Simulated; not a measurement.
# FeCo3: where the electrons are

Aim: see in FeCo3 how the density differs from that of free atoms, which states sit where, where an added electron goes, how the density follows a moved atom, how compression changes the bonding charge and how the functional moves the density. The geometry is as listed and is not relaxed.

Program: an electronic-structure code. Level of theory: DFT PBE, scalar-relativistic, plane waves, PAW. These are calculated values, not measurements.

**1. The structure to begin with**

Symmetry: Pm-3m, No. 221, cubic system. Conventional cell: a = 3.536 Å, b = 3.536 Å, c = 3.536 Å, α = 90.00°, β = 90.00°, γ = 90.00°. Around Fe (site symmetry m-3m) lie 12 Co at 2.50 Å. Around Co (site symmetry 4/mmm) lie 4 Fe at 2.50 Å and 8 Co at 2.50 Å.

Structure file:

```
Fe Co
1.0
     3.53570    0.00000    0.00000
     0.00000    3.53570    0.00000
     0.00000    0.00000    3.53570
Fe Co
1 3
Direct
  0.00000 0.00000 0.00000
  0.50000 0.50000 0.00000
  0.50000 0.00000 0.50000
  0.00000 0.50000 0.50000
```

The structure comes from the Materials Project (structure only).

**2. The base run**

Input file input.yaml:

```yaml
crystal:
  lattice:
    - [3.53570262, 0.0, 0.0]
    - [0.0, 3.53570262, 0.0]
    - [0.0, 0.0, 3.53570262]
  atoms:
    - { symbol: Fe, position: [0.0, 0.0, 0.0], spin: 4.0 }
    - { symbol: Co, position: [0.5, 0.5, 0.0], spin: 3.0 }
    - { symbol: Co, position: [0.5, 0.0, 0.5], spin: 3.0 }
    - { symbol: Co, position: [0.0, 0.5, 0.5], spin: 3.0 }
magnetization:
  spin_polarized: true
basis:
  ecutwfc: 500
  fft_grid_basis: typed
kpoints:
  mp_grid: { grid: [10, 10, 10] }
hamiltonian:
  xc: pbe
  pseudopotentials: { kind: paw }
scf:
  occupations: { method: gaussian, width: 0.05 }
output:
  forces: true
  stress: true
  eigenvalues: true
  bader: true
  write_density: true
  volumetric_format: npy
  populations: true
  elf: true
```

Launch:

```console
dft run input.yaml --threads 2 --pin off --max-ram 4096MiB --backend cpu --events-out ev --progress --plain --runs-dir out
```

The program printed, cut to the lines that bear on the results:

```text
Warning: RAYON_NUM_THREADS=2 ignored (pool sized by the plan → 2); use --threads N
[...]
Pseudopotentials: kind: paw
Pseudopotential: Fe, paw, valence charge 16, recommended cutoff 420 eV (normal), Fe.paw
Pseudopotential: Co, paw, valence charge 17, recommended cutoff 420 eV (normal), Co.paw
Functional definition: PBE
[...]
Crystal: 4 atoms, lattice volume = 44.201 Å³
Basis set: ecut = 500 eV, 1141 PW (Γ), exchange–correlation on 54×54×54 points (8 copies of the dense FFT grid, shifted against one another)
Bands: 48, of which v1, the nominal top of the filled ones, is band 34 counted from 1 (33 counted from 0)
Symmetry: 48 space group operations
Space group: Pm-3m (ITA 221), of the structure as read, at distance tolerance 3.5e-5 Å
[...]
--- Stress (GPa, compression-positive) ---
        1.775312       0.000000       0.000000
        0.000000       1.775312       0.000000
        0.000000       0.000000       1.775312
  P = ⅓ Tr σ = 1.7753 GPa (17.753 kbar)
--- Band table (eV; the first three rows and the last of 112) ---
[...]
--- Löwdin populations: 4 sites ---
  site symbol       q [e]    m [muB]
     0     Fe     15.7859     2.6726
     1     Co     16.7697     1.6855
     2     Co     16.7697     1.6855
     3     Co     16.7697     1.6855
  spilling = 0.013508 (of n_electrons = 67.000000)
--- Bader charges: 4 sites ---
  site symbol  charge [e]  shift [e]    m [muB]
     0     Fe      0.2272     0.0008     2.6112
     1     Co     -0.0757     0.0003     1.6182
     2     Co     -0.0757     0.0003     1.6182
     3     Co     -0.0757     0.0003     1.6182
  estimated error of the sums over rays = 3.3e-4 e
```

Wall time 50 s (2 threads of Arm Neoverse N1, shared host); peak memory 0.56 GiB.

**3. The fields of the base run**

Density in a lattice plane of the grid's cell (edges 3.54 and 3.54 Å, at 0.000 of the third edge), which holds Fe and Co.

Values in e/Å³, 12 rows by 12 columns:
```
20.02 11.72  3.05  0.49  0.27  0.23  0.22  0.23  0.27  0.49  3.05 11.72
 4.79  3.05  0.99  0.39  0.29  0.28  0.29  0.28  0.29  0.39  0.99  3.05
 0.59  0.49  0.39  0.32  0.40  0.53  0.62  0.53  0.40  0.32  0.39  0.49
 0.28  0.27  0.29  0.40  1.00  2.78  4.38  2.78  1.00  0.40  0.29  0.27
 0.22  0.23  0.28  0.53  2.78 12.91 26.01 12.91  2.78  0.53  0.28  0.23
 0.20  0.22  0.29  0.62  4.38 26.01 56.28 26.01  4.38  0.62  0.29  0.22
 0.22  0.23  0.28  0.53  2.78 12.91 26.01 12.91  2.78  0.53  0.28  0.23
 0.28  0.27  0.29  0.40  1.00  2.78  4.38  2.78  1.00  0.40  0.29  0.27
 0.59  0.49  0.39  0.32  0.40  0.53  0.62  0.53  0.40  0.32  0.39  0.49
 4.79  3.05  0.99  0.39  0.29  0.28  0.29  0.28  0.29  0.39  0.99  3.05
20.02 11.72  3.05  0.49  0.27  0.23  0.22  0.23  0.27  0.49  3.05 11.72
35.66 20.02  4.79  0.59  0.28  0.22  0.20  0.22  0.28  0.59  4.79 20.02
```
Columns run along the first of these edges and rows up along the second, over one cell in 12 and 12 even steps from the bottom left corner. Atoms in the plane (fractional): Fe at (0.00, 0.00), Co at (0.50, 0.50).

ELF in the same plane.

Ten even steps from '0' (0.14) to '9' (0.97):
```
886531000122222100013568
665420001122222110002456
443210011111111111001234
111000111100000111100011
000001110000000001110000
000011100001110000111000
111111001134443110011111
111110002468886420001111
222110003689998630001122
222100013699999631000122
222110003689998630001122
111110002468886420001111
111111001134443110011111
000011100001110000111000
000001110000000001110000
111000111100000111100011
443210011111111111001234
665420001122222110002456
886531000122222100013568
987531000122222100013578
```
Columns run along the first of these edges and rows up along the second, over one cell in 24 and 20 even steps from the bottom left corner. Atoms in the plane (fractional): Fe at (0.00, 0.00), Co at (0.50, 0.50).

Both are smooth fields of the valence electrons: close to the nuclei they are not physical.

Spin density (up less down) in a lattice plane of the grid's cell (edges 3.54 and 3.54 Å, at 0.000 of the third edge), which holds Fe and Co.

Values in e/Å³, 12 rows by 12 columns:
```
 3.82  2.12  0.61  0.10  0.01 -0.02 -0.02 -0.02  0.01  0.10  0.61  2.12
 1.04  0.61  0.18  0.04  0.00 -0.01  0.00 -0.01  0.00  0.04  0.18  0.61
 0.15  0.10  0.04  0.00  0.01  0.05  0.09  0.05  0.01  0.00  0.04  0.10
 0.02  0.01  0.00  0.01  0.08  0.31  0.62  0.31  0.08  0.01  0.00  0.01
-0.01 -0.02 -0.01  0.05  0.31  1.39  3.24  1.39  0.31  0.05 -0.01 -0.02
-0.02 -0.02  0.00  0.09  0.62  3.24  7.51  3.24  0.62  0.09  0.00 -0.02
-0.01 -0.02 -0.01  0.05  0.31  1.39  3.24  1.39  0.31  0.05 -0.01 -0.02
 0.02  0.01  0.00  0.01  0.08  0.31  0.62  0.31  0.08  0.01  0.00  0.01
 0.15  0.10  0.04  0.00  0.01  0.05  0.09  0.05  0.01  0.00  0.04  0.10
 1.04  0.61  0.18  0.04  0.00 -0.01  0.00 -0.01  0.00  0.04  0.18  0.61
 3.82  2.12  0.61  0.10  0.01 -0.02 -0.02 -0.02  0.01  0.10  0.61  2.12
 6.98  3.82  1.04  0.15  0.02 -0.01 -0.02 -0.01  0.02  0.15  1.04  3.82
```
Columns run along the first of these edges and rows up along the second, over one cell in 12 and 12 even steps from the bottom left corner. Atoms in the plane (fractional): Fe at (0.00, 0.00), Co at (0.50, 0.50).

The reference for the deformation density is the superposition of neutral spherical atoms (taken from a run stopped after its first cycle, not shown).

Deformation density: the crystal less neutral atoms. These are valence pseudo-densities (PAW): inside the atomic spheres they are not the true ones.

Deformation density in a lattice plane of the grid's cell (edges 3.54 and 3.54 Å, at 0.000 of the third edge), which holds Fe and Co.

Values in 10⁻³ e/Å³, 12 rows by 12 columns:
```
-172.69  -45.55  -24.53  -24.35   -8.51   -2.05   -2.60   -2.05   -8.51  -24.35  -24.53  -45.55
 -97.96  -24.53    1.64    2.92    4.51   -3.95  -11.28   -3.95    4.51    2.92    1.64  -24.53
 -43.88  -24.35    2.92   15.79   10.65  -15.47  -38.91  -15.47   10.65   15.79    2.92  -24.35
 -17.34   -8.51    4.51   10.65   22.27    5.91  -86.55    5.91   22.27   10.65    4.51   -8.51
  -4.51   -2.05   -3.95  -15.47    5.91   36.84 -110.51   36.84    5.91  -15.47   -3.95   -2.05
  -2.18   -2.60  -11.28  -38.91  -86.55 -110.51 -218.02 -110.51  -86.55  -38.91  -11.28   -2.60
  -4.51   -2.05   -3.95  -15.47    5.91   36.84 -110.51   36.84    5.91  -15.47   -3.95   -2.05
 -17.34   -8.51    4.51   10.65   22.27    5.91  -86.55    5.91   22.27   10.65    4.51   -8.51
 -43.88  -24.35    2.92   15.79   10.65  -15.47  -38.91  -15.47   10.65   15.79    2.92  -24.35
 -97.96  -24.53    1.64    2.92    4.51   -3.95  -11.28   -3.95    4.51    2.92    1.64  -24.53
-172.69  -45.55  -24.53  -24.35   -8.51   -2.05   -2.60   -2.05   -8.51  -24.35  -24.53  -45.55
-306.88 -172.69  -97.96  -43.88  -17.34   -4.51   -2.18   -4.51  -17.34  -43.88  -97.96 -172.69
```
Columns run along the first of these edges and rows up along the second, over one cell in 12 and 12 even steps from the bottom left corner. Atoms in the plane (fractional): Fe at (0.00, 0.00), Co at (0.50, 0.50).

**What does the deformation density say about the bonding?**

Co–Fe (2.50 Å): Δρ is +0.02 e/Å³ at the midpoint. Co–Co (2.50 Å): Δρ is +0.01 e/Å³ at the midpoint. In all about 0.08 e an atom is rearranged against the free atoms. Bader charges: Fe +0.23 and Co −0.08 e.

**Metal or insulator at this level?**

It is metallic at this level of theory.

**4. Energy-resolved densities and projections**

The windows are set from the levels of the base run, in eV from its Fermi level.

Input file input.yaml:

```yaml
crystal:
  lattice:
    - [3.53570262, 0.0, 0.0]
    - [0.0, 3.53570262, 0.0]
    - [0.0, 0.0, 3.53570262]
  atoms:
    - { symbol: Fe, position: [0.0, 0.0, 0.0], spin: 2.63 }
    - { symbol: Co, position: [0.5, 0.5, 0.0], spin: 1.69 }
    - { symbol: Co, position: [0.5, 0.0, 0.5], spin: 1.69 }
    - { symbol: Co, position: [0.0, 0.5, 0.5], spin: 1.69 }
magnetization:
  spin_polarized: true
basis:
  ecutwfc: 500
  fft_grid_basis: typed
kpoints:
  mp_grid: { grid: [10, 10, 10] }
hamiltonian:
  xc: pbe
  pseudopotentials: { kind: paw }
scf:
  occupations: { method: gaussian, width: 0.05 }
  n_extra_bands: 11
output:
  forces: true
  stress: false
  eigenvalues: true
  bader: false
  write_density: false
  volumetric_format: npy
  populations: true
  band_densities:
    - { e_range: [-0.25, 0.25] }
    - { e_range: [-1.2, 0.0] }
    - { e_range: [0.0, 1.2] }
    - { e_range: [-8.97, -5.97] }
    - { e_range: [-5.97, -2.98] }
  dos:
    e_range: [-30, 8]
    de: 0.02
    method: { smearing: { sigma: 0.03, scheme: gaussian } }
    projected: { site_lists: { Co: [Co], Fe: [Fe] } }
checkpoint:
  read: start.run
  write: ck
  compress: false
  write_wavefunctions: false
  write_every: 100000
```

Launch:

```console
dft run input.yaml --threads 2 --pin off --max-ram 4096MiB --backend cpu --events-out ev --progress --plain --runs-dir out
```

The program printed:

```text
Warning: checkpoint.read: spin seed differs: saved b48931e13e64…, current 3e108526c830…; the loaded state replaces the seed-built initial guess (but the starting_ns of a DFT+U solve that opens without the state's occupation matrices), so the run may converge into the producing seed's basin, or, where the symmetry group that follows from this deck's starting moments and starting_ns does not hold the saved magnetisation, lose that magnetisation at its first build. Where atoms have moved since the state was saved, this difference can also decide whether moments are moved with them. A self-consistent run of this deck without the state starts from its starting moments and, under a DFT+U term, its starting_ns
Warning: RAYON_NUM_THREADS=2 ignored (pool sized by the plan → 2); use --threads N
scf.n_extra_bands = 11 over 34 filled bands (N_el = 67.0): the run solves 45 bands
Engine: dft, aarch64-unknown-linux-gnu
[... 4 set-up lines as earlier in the session ...]
  parameter kappa = 0.804
  parameter beta = 0.06672455060314922
  exchange = pbe_x(kappa = kappa, mu = beta*pi^2/3)
  correlation = pbe_c(beta = beta)
Crystal: 4 atoms, lattice volume = 44.201 Å³
Basis set: ecut = 500 eV, 1141 PW (Γ), exchange–correlation on 54×54×54 points (8 copies of the dense FFT grid, shifted against one another)
Bands: 45, of which v1, the nominal top of the filled ones, is band 34 counted from 1 (33 counted from 0)
[... 2 set-up lines as earlier in the session ...]
Magnetic group: BNS 221.92 (UNI 1594), of the structure as read, at distance tolerance 3.5e-5 Å
k-points: 56 of 1000
Non-local potential: Fe, projectors of the file, l = 0: 3, l = 1: 2, l = 2: 3, l = 3: 1
Non-local potential: Co, projectors of the file, l = 0: 3, l = 1: 2, l = 2: 3, l = 3: 1
PAW form: soft (Blöchl's): semilocal exchange-correlation on the pseudo side does not see the compensation charge
PAW one-centre angular grid: Fe, 590 points (default); XC on 64 Gauss nodes
PAW one-centre angular grid: Co, 590 points (default); XC on 64 Gauss nodes
Initial density: read from a saved state, or passed on in memory by an earlier SCF of this step, an earlier step, the calling program or the single point that the run made first
Stability of the state it starts from, as read at its close in the collinear treatment: not read negative (Ritz values of 1 − χ₀K, real part plus size of imaginary part, from 0.77 to 0.91, by its mixing steps under the symmetry group of the SCF that read it); its run was given moments
Starting moments: Σ|m| = 7.7 μB on 4 of 4 sites; this step starts from the density that it was given
Initial wavefunctions: pseudopotential atomic-orbital guess
Functional: x = pbe(κ = 0.804, μ = 0.2195149727645171), c = pbe(β = 0.06672455060314922)
iter 1 solved again at ethr=8.95e-9 eV; its pass at ethr=3.10e-3 eV (dr2=6.00e-6 eV) is discarded
SCF iter   1: F=—  HF=-19858.905531 eV  |F-HF|=—  |Δ(HF+E_count)|=         —  Δρ=1.81e-6 (↑1.56e-6 ↓1.81e-6)  dr2=1.64e-9  dr2_m=6.69e-10  M=7.466 μB ∫|m|=8.023 μB  β_m=0.30  ethr=8.95e-9  ⟨swp⟩=4.1  Hψ=35425  notcnv=0
preconditioner: auto → Kerker (q_TF=auto, 2.924 Å⁻¹)  [metal: Δε(μ)=0.009 eV  Ē_g=8.402 eV  σ=0.050 eV  W_gap=0.10  n_scr=18 (ndim 8)  ℏωp=33.0 eV  f_vac=0.000  D(μ)=3.85/eV (n_scr^D=32)]
spin=Collinear: Kerker preconditioning applied to the charge; magnetization (m = ρ↑ − ρ↓) channel mixes plain (no charge-response kernel on spin).
SCF iter   2: F=-19858.905531 eV  HF=-19858.905531 eV  |F-HF|=1.42e-10  |Δ(HF+E_count)|=   1.89e-8  Δρ=1.21e-6 (↑1.21e-6 ↓1.13e-6)  dr2=7.74e-10  dr2_m=3.02e-10  M=7.466 μB ∫|m|=8.023 μB  ethr=2.44e-12  ⟨swp⟩=6.6  Hψ=17201  notcnv=0
SCF 1 converged in 2 iterations: F = -19858.905531 eV  dr2 = 7.74e-10
NSCF: frozen V_eff on 6 k-points
SCF converged after 2 iterations
Magnetization: 7.4658 μB (37.2329 up, 29.7671 down)
Absolute magnetization: 8.0252 μB (∫|ρ↑−ρ↓|, with the PAW one-centre terms)
Spin contamination: 0.1286 ħ² per cell (⟨S²⟩ above its minimum at these occupations)
Per-site moments (μB) at R_I (Å): [(2.625306467880915, 1.0312992107801802), (1.6932594429126364, 1.0312992107801802), (1.6932594429126349, 1.0312992107801802), (1.6932594429126369, 1.0312992107801802)]
Free energy (F): -19858.905531 eV
Harris-Foulkes:  -19858.905531 eV  (|F-HF|=1.42e-10)
Internal energy: -19858.900718 eV  (E = F + TS)
E sigma→0 (E₀):  -19858.903124 eV
Entropy (-TS):   -0.004813 eV (-1.203 meV/atom)
Fermi energy:    18.577103 eV
--- Per-component energies (eV) ---
  E_band       = -951.463726
  E_kinetic    = 1710.513049
  E_local      = -10616.225716  (includes V_loc(G=0)·N_el)
  E_nonlocal   = 1583.340630
  E_hartree    = 4452.611027
  E_xc         = -594.661051
  E_vxc        = -767.024678  (∫ρ·V_xc dr)
  E_paw        = -5913.431862  (= ΣΔE_a)
  E_vpaw       = -1767.288687  (= ΣTr[D̂ρ^β])
  E_aug_tail   = 0.000378  (compensation charges beyond the density's cutoff)
  E_ewald      = -10481.047173
  E_smearing   = -0.004813  (= −TS)
  E_closure    = 0.000000  (closes the sum)
  Σ components = -19858.905531   (vs F -19858.905531, Δ=0.00e0)
--- Forces (eV/Å), atoms counted from 1 ---
  atom   1  Fe     0.00000000    -0.00000000    -0.00000000
  atom   2  Co    -0.00000000     0.00000000    -0.00000000
  atom   3  Co    -0.00000000     0.00000000     0.00000000
  atom   4  Co     0.00000000    -0.00000000    -0.00000000
  max |Σ_I F_I| component: 8.41e-29 eV/Å
--- Band table (eV; the first three rows and the last of 112) ---
  k-point 0 ↑: bands = ["-77.4659", "-77.4151", "-77.4151", "-69.8050", "-40.8206", "-40.8206", "-40.8206", "-40.6454", "-40.6454", "-40.6454", "-40.6068", "-40.6068", "-40.6068", "-35.8438", "-35.8438", "-35.8438", "9.6246", "13.2706", "13.2706", "13.3919", "14.0095", "14.0095", "14.0095", "15.9859", "15.9859", "15.9859", "16.9795", "16.9795", "17.7304", "17.8166", "17.8166", "18.1326", "18.1326", "18.1326", "18.3470", "18.3470", "18.3470", "21.0482", "21.0482", "21.0482", "28.0737", "28.0737", "28.1819", "33.0326", "33.0326"]
  k-point 1 ↑: bands = ["-77.4648", "-77.4162", "-77.4151", "-69.8050", "-40.8180", "-40.8180", "-40.8161", "-40.6462", "-40.6462", "-40.6456", "-40.6116", "-40.6085", "-40.6085", "-35.8446", "-35.8440", "-35.8440", "9.7566", "13.3110", "13.3416", "13.4501", "14.0533", "14.0605", "14.0605", "15.9323", "16.0273", "16.0273", "16.9307", "16.9982", "17.6782", "17.7532", "17.7842", "17.8752", "17.8752", "18.1328", "18.1959", "18.1959", "18.3471", "20.4036", "21.4840", "21.4840", "28.0982", "28.1616", "28.9503", "32.5135", "32.5135"]
  k-point 2 ↑: bands = ["-77.4616", "-77.4193", "-77.4151", "-69.8050", "-40.8108", "-40.8108", "-40.8033", "-40.6489", "-40.6489", "-40.6462", "-40.6252", "-40.6127", "-40.6127", "-35.8466", "-35.8444", "-35.8444", "10.1455", "13.3806", "13.5402", "13.6351", "14.1817", "14.2138", "14.2138", "15.7785", "16.1502", "16.1502", "16.7935", "17.0524", "17.2242", "17.2242", "17.5073", "17.5728", "17.7145", "17.9609", "17.9609", "18.1331", "18.3474", "19.0531", "22.4667", "22.4667", "28.1761", "28.2242", "30.8868", "31.1482", "31.1482"]
  k-point 55 ↓: bands = ["-75.3579", "-75.3579", "-75.3579", "-66.7330", "-38.8772", "-38.7576", "-38.7576", "-38.7576", "-38.5954", "-38.5954", "-38.5646", "-38.5646", "-38.5646", "-32.8484", "-32.8484", "-32.8484", "14.4034", "14.4034", "14.4034", "14.4903", "17.5654", "17.5654", "17.5654", "17.7173", "17.7173", "17.7173", "17.8705", "17.8705", "18.1721", "18.3136", "18.3136", "18.3136", "19.8368", "19.8368", "19.8368", "20.2773", "20.2773", "20.2773", "20.4143", "20.4143", "25.8883", "25.8883", "25.8883", "26.1658", "39.3860"]
--- Löwdin populations: 4 sites ---
  site symbol       q [e]    m [muB]
     0     Fe     15.7859     2.6726
     1     Co     16.7697     1.6855
     2     Co     16.7697     1.6855
     3     Co     16.7697     1.6855
  spilling = 0.013508 (of n_electrons = 67.000000)
--- Band densities, each state counted as filled ---
  window                                       electrons  max residual (eV)  cut levels
  e_range: [-0.25, 0.25]             0.372000 + 1.753000             2.1e-4           0
  e_range: [-1.2, 0]                 4.246000 + 4.510000             6.1e-6           0
  e_range: [0, 1.2]                  0.714000 + 4.150000             3.5e-4           0
  e_range: [-8.97, -5.97]            0.607000 + 0.488000             3.1e-6           0
  e_range: [-5.97, -2.98]            7.404000 + 2.999000             4.5e-6           0
```

It took 17 s on 2 threads of Arm Neoverse N1, shared host; peak memory 0.53 GiB.

| window (eV from the Fermi level) | what it holds | electrons a cell | main Löwdin character |
| --- | --- | --- | --- |
| −9.0 to −6.0 eV | the lower third of the occupied valence band | 1.09 | Co 4s (70 %) and Fe 4s (20 %) |
| −6.0 to −3.0 eV | the middle third of the occupied valence band | 10.40 | Co 3d (60 %), Fe 3d (20 %) and Co 4s (15 %) |
| −1.2 to 0.0 eV | the filled states just under the Fermi level | 8.76 | Co 3d (75 %) and Fe 3d (20 %) |
| −0.25 to +0.25 eV | the states at the Fermi level | 2.12 | Co 3d (80 %) and Fe 3d (15 %) |
| 0.0 to +1.2 eV | the empty states just over the Fermi level | 4.86 | Co 3d (70 %) and Fe 3d (25 %) |

Density of the states at the Fermi level, scaled to one electron a cell, in a lattice plane of the grid's cell (edges 3.54 and 3.54 Å, at 0.000 of the third edge), which holds Fe and Co.

Ten even steps from '0' (0.00 1/Å³) to '9' (1.00 1/Å³):
```
211000000000000000000011
100000000000000000000000
000000000000000000000000
000000000000000000000000
000000000000000000000000
000000000000000000000000
000000000000100000000000
000000000012221000000000
000000000135753100000000
000000000147974100000000
000000000135753100000000
000000000012221000000000
000000000000100000000000
000000000000000000000000
000000000000000000000000
000000000000000000000000
000000000000000000000000
100000000000000000000000
211000000000000000000011
221000000000000000000012
```
Columns run along the first of these edges and rows up along the second, over one cell in 24 and 20 even steps from the bottom left corner. Atoms in the plane (fractional): Fe at (0.00, 0.00), Co at (0.50, 0.50).

Löwdin projections on the PAW files' atomic orbitals give Co 3d (80 %) and Fe 3d (15 %). In space (atomic cells sized by Bader volumes) the density divides as Co about 85 % and Fe about 15 %. It nearly vanishes midway along Co–Co contacts. Its net spin polarisation is −65 % (up less down). The states are tightly held on the atoms.

(Continued in part 2 of 4.)
